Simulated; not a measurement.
**TlBi2 (P6/mmm): scan of the energy under strain from a Python script**

What does a strain cost in TlBi2 (P6/mmm)? Aim: a scan of the energy under strain, for TlBi2 (P6/mmm), run from a script.

Program: an electronic-structure code, driven from Python. Level of theory: DFT r2SCAN+D3(BJ) with three-body term, plane waves, PAW. These are calculated values, not measurements.

**Experimental background.**

Bismuth forms honeycomb layers with thallium between them, and the Bi–Bi distances within and between layers are nearly equal, which the source takes as a sign of three-dimensional character [1]. Rietveld refinement of powder X-ray data gives $a = 5.68 \pm 0.02$ Å and $c = 3.37 \pm 0.01$ Å [1].

The polycrystals were made with excess Tl to offset losses, annealed at 210 °C and quenched [1]. They are metallic, with a resistivity of about 103.7 $\mu\Omega$ cm at 300 K, of which about 40 $\mu\Omega$ cm is residual [1]. Bulk superconductivity sets in at 6.2 K [1].

With superconductivity suppressed at 2 T, the specific heat below 4 K gives a Sommerfeld coefficient of 8.63 mJ/(mol K$^2$) and a Debye temperature of 104 K, against 83 K from resistivity [1]. The electron–phonon coupling, $\lambda = 1.38$, is derived from the transition temperature and specific-heat jump, with $\mu^* = 0.121$ adopted from earlier work [1]. Taken at face value, it puts the measured Sommerfeld coefficient at about 2.4 times the bare band value.

Sources

[1] "Superconductivity in TlBi$_2$ with a large Kadowaki-Woods ratio" (2022, arXiv:2204.04863)

The runs below aren't set against these values.

**1. Starting point**

Symmetry: P6/mmm, No. 191, hexagonal system. The conventional cell has a = 5.709 Å, b = 5.709 Å, c = 3.394 Å, α = 90.00°, β = 90.00°, γ = 120.00°. Around Tl (site symmetry 6/mmm) lie 2 Tl at 3.39 Å and 12 Bi at 3.71 Å. Bi (site symmetry -6m2) has 5 Bi at 3.30 to 3.39 Å and 6 Tl at 3.71 Å in its first shell of neighbours.

The script holds or builds the structure itself.

**2. Script**

Input file tlbi2.py:

```python
import warnings

import dft as az
import numpy as np

VECTORS = np.array([
    [5.708665, 0.0, 0.0],
    [-2.854332, 4.943848, 0.0],
    [0.0, 0.0, 3.393756],
])
SITES = [
    ("Tl", (0.0, 0.0, 0.0)),
    ("Bi", (2 / 3, 1 / 3, 0.5)),
    ("Bi", (1 / 3, 2 / 3, 0.5)),
]


def crystal_on(cell):
    crystal = az.Crystal(lattice=az.Lattice.of(cell))
    for symbol, position in SITES:
        crystal = crystal.atom(symbol, position)
    return crystal

warnings.simplefilter("ignore", az.DeckWarning)

values = np.linspace(-0.05, 0.05, 5)
energies = []
for d in values:
    strain = np.diag([d, d, 0])
    cell = VECTORS @ (np.eye(3) + strain)
    calculation = crystal_on(cell).calculation()
    calculation = calculation.functional("r2SCAN", dispersion="d3bjatm").basis(28 * az.Ha)
    calculation = calculation.occupations("Methfessel-Paxton", width=0.02)
    calculation = calculation.scf(tolerance=1e-08)
    calculation = calculation.kpoints(7, 7, 10).stress()
    rep = calculation.run().report
    energies.append(rep["free_energy_ev"] / len(SITES))
    s = rep["stress_gpa"]
    print(f"d = {d:+.4f}  stress xx yy zz xy (GPa, compression positive): {s[0][0]:8.3f} {s[1][1]:8.3f} {s[2][2]:8.3f} {s[0][1]:8.3f}")
energies = np.array(energies)

for value, e in zip(values, energies):
    print(f"strain {value:7.3f}   E - Emin = {1000 * (e - energies.min()):9.3f} meV/atom")
np.savetxt("strain.csv", np.column_stack([values, energies]), fmt="%.6f", delimiter=",", header="strain,energy_eV_per_atom")
curvature = 2 * np.polyfit(values, energies, 3)[1]
volume = abs(np.linalg.det(VECTORS)) / len(SITES)
print(f"d2E/dd2 over the volume: {curvature / volume * 160.21766:.1f} GPa")
```

**3. The input behind the calls**

The package turns the script's settings into the engine's input (first run):

```yaml
crystal:
  lattice:
    - [5.423231749999999, 0.0, 0.0]
    - [-2.7116154, 4.6966556, 0.0]
    - [0.0, 0.0, 3.393756]
  atoms:
    - { symbol: Tl, position: [0.0, 0.0, 0.0] }
    - { symbol: Bi, position: [0.6666666666666666, 0.3333333333333333, 0.5] }
    - { symbol: Bi, position: [0.3333333333333333, 0.6666666666666666, 0.5] }
basis:
  ecutwfc: 761.918814887664
kpoints:
  mp_grid:
    grid: [7, 7, 10]
hamiltonian:
  xc: r2scan
  dispersion: d3bjatm
scf:
  convergence:
    dr2_threshold: 1.0e-08
  occupations:
    method: methfessel_paxton
    width: 0.02
output:
  stress: true
```

**4. The run**

On the command line:

```bash
python tlbi2.py
```

What it wrote:

```text
d = -0.0500  stress xx yy zz xy (GPa, compression positive):    7.448    7.448    1.584   -0.000
d = -0.0250  stress xx yy zz xy (GPa, compression positive):    2.699    2.699    0.632    0.000
d = +0.0000  stress xx yy zz xy (GPa, compression positive):   -0.668   -0.668    0.012    0.000
d = +0.0250  stress xx yy zz xy (GPa, compression positive):   -3.258   -3.258   -0.593    0.000
d = +0.0500  stress xx yy zz xy (GPa, compression positive):   -4.963   -4.963   -1.675    0.000
strain  -0.050   E - Emin =    55.998 meV/atom
strain  -0.025   E - Emin =     8.956 meV/atom
strain   0.000   E - Emin =     0.000 meV/atom
strain   0.025   E - Emin =    20.696 meV/atom
strain   0.050   E - Emin =    63.849 meV/atom
d2E/dd2 over the volume: 240.9 GPa
```

It took 2.1 min on 1 thread of Arm Neoverse V2, shared host; peak memory 1 GiB.

It wrote strain.csv:

```csv
# strain,energy_eV_per_atom
-0.050000,-12093.671265
-0.025000,-12093.718307
0.000000,-12093.727262
0.025000,-12093.706566
0.050000,-12093.663413
```

**5. What changed from run to run**

The engine's inputs for some of the other runs:

Run 2, against run 1:

```diff
@@ -3,2 +3,2 @@
-    - [5.423231749999999, 0.0, 0.0]
-    - [-2.7116154, 4.6966556, 0.0]
+    - [5.565948375, 0.0, 0.0]
+    - [-2.7829737, 4.8202518, 0.0]
```

Run 4, against run 1:

```diff
@@ -3,2 +3,2 @@
-    - [5.423231749999999, 0.0, 0.0]
-    - [-2.7116154, 4.6966556, 0.0]
+    - [5.851381624999999, 0.0, 0.0]
+    - [-2.9256902999999994, 5.0674442, 0.0]
```

Run 5, against run 1:

```diff
@@ -3,2 +3,2 @@
-    - [5.423231749999999, 0.0, 0.0]
-    - [-2.7116154, 4.6966556, 0.0]
+    - [5.99409825, 0.0, 0.0]
+    - [-2.9970486, 5.1910404, 0.0]
```

**6. Run by run**

The 5 runs, in the order started:

```csv
run,strain,energy from run 3 (meV/atom),pressure (GPa),SCF cycles,CPU time (s)
1,-0.050,56.00,5.49,7,23
2,-0.025,8.96,2.01,7,24
3,0.000,0.00,-0.44,7,25
4,0.025,20.70,-2.37,7,25
5,0.050,63.85,-3.87,7,27
```

Energies are free energies F = E - TS of the smeared occupations. 

**7. What came out**

| quantity | value |
| --- | --- |
| curvature under the strain | 240.9 GPa |
| runs compared | 5 |
| range of energy | 63.85 meV/atom |
| lowest point, strain | 0.000 |

What this shows: Against the unstrained cell the energy per atom changes by +56.00 meV at one end of the scan and +63.85 meV at the other, and its second derivative over the volume is 240.9 GPa. What to keep in mind:
- The program warned that this SCF threshold is loose for forces or stresses.
- The curvature belongs to this strain pattern and to the cell's stress; it equals a single elastic constant only for simple patterns.
- In a metal a curvature from energy changes of a few meV or less hangs on mesh and smearing, in size and even in sign.
- Spin-orbit coupling, which matters for elements this heavy, is left out.
- The script silences the warnings on its input, which a real study should read.
